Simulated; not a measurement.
# BeLi+ (singlet): one geometry, many settings at distance Li1–Be2 = 4.081 Å

What do other methods and options give for BeLi+ (singlet) at this geometry, and how long do they take?

Computed with an electronic-structure code, Gaussian basis. Level: the settings change from run to run.

30 further runs of the same task are left out: 3 for a known fault of the program, 23 that didn't finish, 4 set aside as unsound or not needed.

## Step 1: The system

The geometry derives from a PBE0/def2-TZVP stationary point (not a proven minimum). One bond is set to the value named and the two fragments are kept rigid.

2 atoms, charge 1, spin multiplicity 1.

Atoms are counted from 1 here; the program's logs count them from 0.

No contacts short enough for the rule that draws bonds.

## Step 2: CCSDT(Q)/pcseg-2

File in.yaml:

```yaml
crystal:
  periodic: [false, false, false]
  atoms:
    - {symbol: Li, position_ang: [0.000000, 0.000000, 0.000000]}
    - {symbol: Be, position_ang: [0.000000, 0.000000, 4.081000]}
basis:
  gaussian: {orbitals: pcseg-2}
total_charge: 1
magnetization: {spin_polarized: true, initial_magnetization: 0}
hamiltonian: {xc: {name: PBE0}}
correlation: {method: ccsdt_q, electrons: outside_noble_gas}
scf: {lower_state_search: off}
```

Started as:

```sh
$ dft run in.yaml --threads 1 --pin off --events-out ev --progress --plain --max-ram 2393MiB
```

Output:

```text
Functional definition: PBE0
  name "PBE0"
  cite "Adamo & Barone, J. Chem. Phys. 110, 6158 (1999) doi:10.1063/1.478522"
  cite "Perdew, Burke & Ernzerhof, Phys. Rev. Lett. 77, 3865 (1996) doi:10.1103/PhysRevLett.77.3865"
  parent pbe
  parameter a = 0.25
  parameter kappa = 0.804
  parameter beta = 0.06672455060314922
  exchange = (1 - a)*pbe_x(kappa = kappa, mu = beta*pi^2/3) + a*exact_x
  correlation = pbe_c(beta = beta)
these checks for a lower state are left out or cut short: stability, starts, cluster_reference, orbital_swaps, neighbouring_geometries, increment
521 factors; integrals over basis functions are off by at most 1.3e-7 eV
mean field evaluation 1: about -595.8782 eV, gradient 2.9e0 eV
mean field evaluation 2: about -595.8756 eV, gradient 3.0e0 eV
mean field evaluation 4: about -596.0863 eV, gradient 1.2e-1 eV
mean field evaluation 8: about -596.0856 eV, gradient 1.9e-3 eV
mean field -596.08556099 eV, -21.9057403250 hartree, gradient 4.9e-6 eV, S^2 0.000000; 0 other end points of the search recorded, 0 dependent functions left out
2 core orbitals not correlated: weight in the atoms' cores, before any rotation towards them, 1.000 or more for the frozen orbitals, at most 0.000 for the correlated occupied ones
reference -593.52866535 eV, -21.8117761436 hartree; 1, 1 occupied and 27, 27 virtual orbitals, 521 factors
second order -0.64090201 eV of doubles, -0.00916632 eV of singles
cycle   1  -0.86993994 eV  change   -2.2e-1 eV  update   7.2e-2
cycle   2  -1.09006882 eV  change   -2.2e-1 eV  update   4.1e-2
cycle   3  -1.10318297 eV  change   -1.3e-2 eV  update   8.4e-3
cycle   4  -1.10706940 eV  change   -3.9e-3 eV  update   4.4e-3
cycle   5  -1.10833753 eV  change   -1.3e-3 eV  update   1.4e-3
cycle   6  -1.10783871 eV  change    5.0e-4 eV  update   4.9e-4
cycle   7  -1.10755242 eV  change    2.9e-4 eV  update   1.3e-4
cycle   8  -1.10762795 eV  change   -7.6e-5 eV  update   6.1e-5
cycle   9  -1.10765311 eV  change   -2.5e-5 eV  update   2.3e-5
cycle  10  -1.10763491 eV  change    1.8e-5 eV  update   8.0e-6
cycle  11  -1.10763513 eV  change   -2.2e-7 eV  update   1.8e-6
cycle  12  -1.10763586 eV  change   -7.3e-7 eV  update   7.7e-7
cycle  13  -1.10763599 eV  change   -1.3e-7 eV  update   1.8e-7
perturbative correction 0.00000000 eV, 0.0000000000 hartree
Total energy: -594.63630135 eV, -21.8524810155 hartree
Checks for a lower state left out: stability, starts, cluster_reference, orbital_swaps, neighbouring_geometries, increment
```

Run time: 1.7 s. Hardware: 1 thread of Arm Neoverse N1, shared host.

From the report: ⟨S²⟩ of the determinant 0.000 (pure singlet: 0.00); correlation -1.1076 eV; T1 0.034; largest double amplitude 0.12. The orbitals are Kohn-Sham ones, so correlation energy and T1 don't compare with those on Hartree-Fock orbitals.

## Step 3: NEVPT2(6,5)/cc-pVDZ

File in.yaml:

```yaml
crystal:
  periodic: [false, false, false]
  atoms:
    - {symbol: Li, position_ang: [0.000000, 0.000000, 0.000000]}
    - {symbol: Be, position_ang: [0.000000, 0.000000, 4.081000]}
basis:
  gaussian: {orbitals: cc-pVDZ, point_charges: [{charge: 0.50, position_ang: [3.637, 0.680, 0.415]}]}
total_charge: 1
correlation: {method: sc_nevpt2, electrons: all, active_space: {window: {electrons: 6, orbitals: 5}, states: [{multiplicity: 1, weights: [0.5, 1, 1, 1]}, {multiplicity: 3, weights: [1]}], root: 0}}
accuracy: high
output: {forces: true}
```

Launched as before.

Output:

```text
Functional definition: HF
  name "HF"
  cite "Fock, Z. Phys. 61, 126 (1930) doi:10.1007/BF01340294"
  parent pbe
  exchange = exact_x
  correlation = 0
532 factors; integrals over basis functions are off by at most 2.8e-9 eV
mean field evaluation 1: about -591.7285 eV, gradient 2.8e0 eV
mean field evaluation 2: about -591.7289 eV, gradient 2.8e0 eV
mean field evaluation 4: about -591.8657 eV, gradient 1.6e-1 eV
mean field evaluation 8: about -591.8662 eV, gradient 7.9e-8 eV
mean field evaluation 16: about -590.5458 eV, gradient 1.0e1 eV
mean field -591.86615757 eV, -21.7506801093 hartree, gradient 4.1e-8 eV, S^2 0.000000; 1 other end points of the search recorded, 0 dependent functions left out; unrestricted orbitals would lower it
reference -591.86615757 eV, -21.7506801093 hartree; 3, 3 occupied and 25, 25 virtual orbitals, 532 factors
state -592.20557353 eV, -21.7631534157 hartree
state -589.21782138 eV, -21.6533555496 hartree
state -586.72813804 eV, -21.5618613745 hartree
state -585.05030598 eV, -21.5002021833 hartree
state -592.20557353 eV, -21.7631534157 hartree; corrected -592.50065950 eV, -21.7739976251 hartree
state -589.21782138 eV, -21.6533555496 hartree; corrected -589.31419875 eV, -21.6568973525 hartree
state -586.72813804 eV, -21.5618613745 hartree; corrected -587.04992450 eV, -21.5736868086 hartree
state -585.05030598 eV, -21.5002021833 hartree; corrected -585.30943373 eV, -21.5097249526 hartree
state -590.56177419 eV, -21.7027449042 hartree
state -590.56177419 eV, -21.7027449042 hartree; corrected -590.63380403 eV, -21.7053919523 hartree
the calculation of the forces begins
Total energy: -592.50065950 eV, -21.7739976251 hartree
Atom 0 at     0.000000     0.000000     0.000000 Å, force    -0.474356    -0.088689     0.218209 eV/Å
Atom 1 at     0.000000     0.000000     4.081000 Å, force     0.021124     0.003950    -0.293628 eV/Å
Dipole moment:    -0.069516    -0.012997    -1.819270 e Å
```

Run time: 0.87 s. Hardware: 1 thread of Arm Neoverse N1, shared host.

From the report: 100 determinants; active occupations (of the averaged states) 2.00, 2.00, 0.90, 0.78, 0.32.

## Step 4: NEVPT4(SD)(4,5)/6-31G

File in.yaml:

```yaml
crystal:
  periodic: [false, false, false]
  atoms:
    - {symbol: Li, position_ang: [0.000000, 0.000000, 0.000000]}
    - {symbol: Be, position_ang: [0.000000, 0.000000, 4.081000]}
basis:
  gaussian: {orbitals: 6-31G, point_charges: [{charge: -0.50, position_ang: [4.492, -0.408, 0.409]}]}
total_charge: 1
hamiltonian: {pseudopotentials: {relativity: none}}
correlation: {method: fic_nevpt4_sd, electrons: valence, active_space: {window: {electrons: 4, orbitals: 5}, states: [{multiplicity: 1, weights: [0.5, 1, 1]}, {multiplicity: 3, weights: [1]}]}}
```

Launched as before.

Output:

```text
Functional definition: HF
  name "HF"
  cite "Fock, Z. Phys. 61, 126 (1930) doi:10.1007/BF01340294"
  parent pbe
  exchange = exact_x
  correlation = 0
379 factors; integrals over basis functions are off by at most 1.3e-7 eV
mean field evaluation 1: about -594.9672 eV, gradient 2.7e0 eV
mean field evaluation 2: about -594.9671 eV, gradient 2.7e0 eV
mean field evaluation 4: about -595.0837 eV, gradient 1.6e-1 eV
mean field evaluation 8: about -595.0840 eV, gradient 3.7e-7 eV
mean field -595.08404610 eV, -21.8689353318 hartree, gradient 7.2e-7 eV, S^2 0.000000; 0 other end points of the search recorded, 0 dependent functions left out; unrestricted orbitals would lower it
reference -595.08404610 eV, -21.8689353318 hartree; 3, 3 occupied and 15, 15 virtual orbitals, 379 factors
state -595.48884589 eV, -21.8838114495 hartree
state -591.88361648 eV, -21.7513217125 hartree
state -590.06243672 eV, -21.6843945909 hartree
state -595.48884589 eV, -21.8838114495 hartree; corrected -596.08186261 eV, -21.9056044121 hartree
state -591.88361648 eV, -21.7513217125 hartree; corrected -592.04530622 eV, -21.7572637009 hartree
state -590.06243672 eV, -21.6843945909 hartree; corrected -590.18558523 eV, -21.6889202150 hartree
state -593.74502053 eV, -21.8197270495 hartree
state -593.74502053 eV, -21.8197270495 hartree; corrected -593.81765128 eV, -21.8223961804 hartree
WARN: 1 active orbitals are nearly empty or full. The corrections depend on them more than the energy does, and are more stable in an active space without them
Total energy: -592.59699258 eV, -21.7775378007 hartree
```

Run time: 0.93 s. Hardware: 1 thread of Arm Neoverse N1, shared host.

From the report: 100 determinants; active occupations (of the averaged states) 2.00, 1.11, 0.58, 0.28, 0.03. The report marks this result as in doubt.

## Step 5: CCSDT on RHF/6-31G

File in.yaml:

```yaml
crystal:
  periodic: [false, false, false]
  atoms:
    - {symbol: Li, position_ang: [0.000000, 0.000000, 0.000000]}
    - {symbol: Be, position_ang: [0.000000, 0.000000, 4.081000]}
basis:
  gaussian: {orbitals: 6-31G}
total_charge: 1
magnetization: {spin_polarized: false}
correlation: {method: ccsdt, electrons: all}
```

The command is unchanged.

Output:

```text
Functional definition: HF
  name "HF"
  cite "Fock, Z. Phys. 61, 126 (1930) doi:10.1007/BF01340294"
  parent pbe
  exchange = exact_x
  correlation = 0
379 factors; integrals over basis functions are off by at most 1.3e-7 eV
mean field evaluation 1: about -593.4225 eV, gradient 2.8e0 eV
mean field evaluation 2: about -593.4225 eV, gradient 2.8e0 eV
mean field evaluation 4: about -593.5521 eV, gradient 1.7e-1 eV
mean field evaluation 8: about -593.5525 eV, gradient 4.9e-7 eV
mean field evaluation 16: about -593.5525 eV, gradient 8.7e-7 eV
mean field -593.55252820 eV, -21.8126530869 hartree, gradient 8.7e-7 eV, S^2 0.000000; 0 other end points of the search recorded, 0 dependent functions left out; unrestricted orbitals would lower it
reference -593.55252820 eV, -21.8126530869 hartree; 3, 3 occupied and 15, 15 virtual orbitals, 379 factors
second order -0.63613278 eV of doubles, -0.00000000 eV of singles
cycle   1  -0.90893820 eV  change   -2.7e-1 eV  update   8.0e-2
cycle   2  -1.16871831 eV  change   -2.6e-1 eV  update   4.4e-2
cycle   3  -1.17524288 eV  change   -6.5e-3 eV  update   9.2e-3
cycle   4  -1.18024801 eV  change   -5.0e-3 eV  update   3.9e-3
cycle   5  -1.18344654 eV  change   -3.2e-3 eV  update   1.1e-3
cycle   6  -1.18249702 eV  change    9.5e-4 eV  update   3.0e-4
cycle   7  -1.18215178 eV  change    3.5e-4 eV  update   9.5e-5
cycle   8  -1.18235652 eV  change   -2.0e-4 eV  update   4.3e-5
cycle   9  -1.18232028 eV  change    3.6e-5 eV  update   1.2e-5
cycle  10  -1.18231662 eV  change    3.7e-6 eV  update   3.2e-6
cycle  11  -1.18231605 eV  change    5.7e-7 eV  update   1.1e-6
cycle  12  -1.18231626 eV  change   -2.0e-7 eV  update   4.3e-7
Total energy: -594.73484445 eV, -21.8561024079 hartree
```

Run time: 0.36 s. Hardware: 1 thread of Arm Neoverse N1, shared host.

From the report: correlation -1.1823 eV; T1 0.019; largest double amplitude 0.15.

## Step 6: CCSD/6-31++G**

File in.yaml:

```yaml
crystal:
  periodic: [false, false, false]
  atoms:
    - {symbol: Li, position_ang: [0.000000, 0.000000, 0.000000]}
    - {symbol: Be, position_ang: [0.000000, 0.000000, 4.081000]}
basis:
  gaussian: {orbitals: "6-31++G**"}
total_charge: 1
magnetization: {spin_polarized: false}
hamiltonian: {xc: {name: PBE0}}
correlation: {method: ccsd, electrons: all}
accuracy: high
scf: {omitted_lower_state_checks: [cluster_reference]}
```

The command is unchanged.

Output:

```text
Functional definition: PBE0
  name "PBE0"
  cite "Adamo & Barone, J. Chem. Phys. 110, 6158 (1999) doi:10.1063/1.478522"
  cite "Perdew, Burke & Ernzerhof, Phys. Rev. Lett. 77, 3865 (1996) doi:10.1103/PhysRevLett.77.3865"
  parent pbe
  parameter a = 0.25
  parameter kappa = 0.804
  parameter beta = 0.06672455060314922
  exchange = (1 - a)*pbe_x(kappa = kappa, mu = beta*pi^2/3) + a*exact_x
  correlation = pbe_c(beta = beta)
these checks for a lower state are left out or cut short: cluster_reference
650 factors; integrals over basis functions are off by at most 2.3e-9 eV
mean field evaluation 1: about -595.8445 eV, gradient 4.6e0 eV
mean field evaluation 2: about -595.8432 eV, gradient 4.6e0 eV
mean field evaluation 4: about -596.0559 eV, gradient 1.8e-1 eV
mean field evaluation 8: about -596.0555 eV, gradient 5.0e-3 eV
mean field evaluation 16: about -596.0555 eV, gradient 7.6e-9 eV
mean field -596.05553764 eV, -21.9046369873 hartree, gradient 7.5e-9 eV, S^2 0.000000; 0 other end points of the search recorded, 0 dependent functions left out
reference -593.54641367 eV, -21.8124283823 hartree; 3, 3 occupied and 35, 35 virtual orbitals, 650 factors
second order -0.80071113 eV of doubles, -0.03693379 eV of singles
cycle   1  -1.06841604 eV  change   -2.3e-1 eV  update   7.4e-2
cycle   2  -1.30009918 eV  change   -2.3e-1 eV  update   4.2e-2
cycle   3  -1.31093821 eV  change   -1.1e-2 eV  update   8.1e-3
cycle   4  -1.31499655 eV  change   -4.1e-3 eV  update   4.4e-3
cycle   5  -1.31656497 eV  change   -1.6e-3 eV  update   1.3e-3
cycle   6  -1.31596487 eV  change    6.0e-4 eV  update   4.6e-4
cycle   7  -1.31563739 eV  change    3.3e-4 eV  update   1.2e-4
cycle   8  -1.31571227 eV  change   -7.5e-5 eV  update   5.5e-5
cycle   9  -1.31573486 eV  change   -2.3e-5 eV  update   1.9e-5
cycle  10  -1.31571893 eV  change    1.6e-5 eV  update   7.4e-6
cycle  11  -1.31571961 eV  change   -6.8e-7 eV  update   1.9e-6
cycle  12  -1.31572046 eV  change   -8.5e-7 eV  update   7.5e-7
cycle  13  -1.31572049 eV  change   -2.8e-8 eV  update   1.7e-7
cycle  14  -1.31572044 eV  change    4.9e-8 eV  update   6.8e-8
cycle  15  -1.31572051 eV  change   -7.4e-8 eV  update   3.8e-8
cycle  16  -1.31572051 eV  change    4.7e-9 eV  update   2.6e-8
cycle  17  -1.31572053 eV  change   -2.7e-8 eV  update   1.2e-7
cycle  18  -1.31572054 eV  change   -6.7e-9 eV  update   6.1e-8
cycle  19  -1.31572054 eV  change   -3.4e-9 eV  update   1.0e-8
cycle  20  -1.31572054 eV  change    3.0e-9 eV  update   3.8e-9
cycle  21  -1.31572054 eV  change    1.9e-9 eV  update   1.6e-9
cycle  22  -1.31572054 eV  change    1.5e-9 eV  update  6.7e-10
cycle  23  -1.31572054 eV  change   2.1e-10 eV  update  2.8e-10
Total energy: -594.86213421 eV, -21.8607802202 hartree
Checks for a lower state left out: cluster_reference
```

Wall time 2.7 s (1 thread of Arm Neoverse N1, shared host).

From the report: correlation -1.3157 eV; T1 0.020; largest double amplitude 0.08. The orbitals are Kohn-Sham ones, so correlation energy and T1 don't compare with those on Hartree-Fock orbitals.

(Continued in part 2 of 2.)
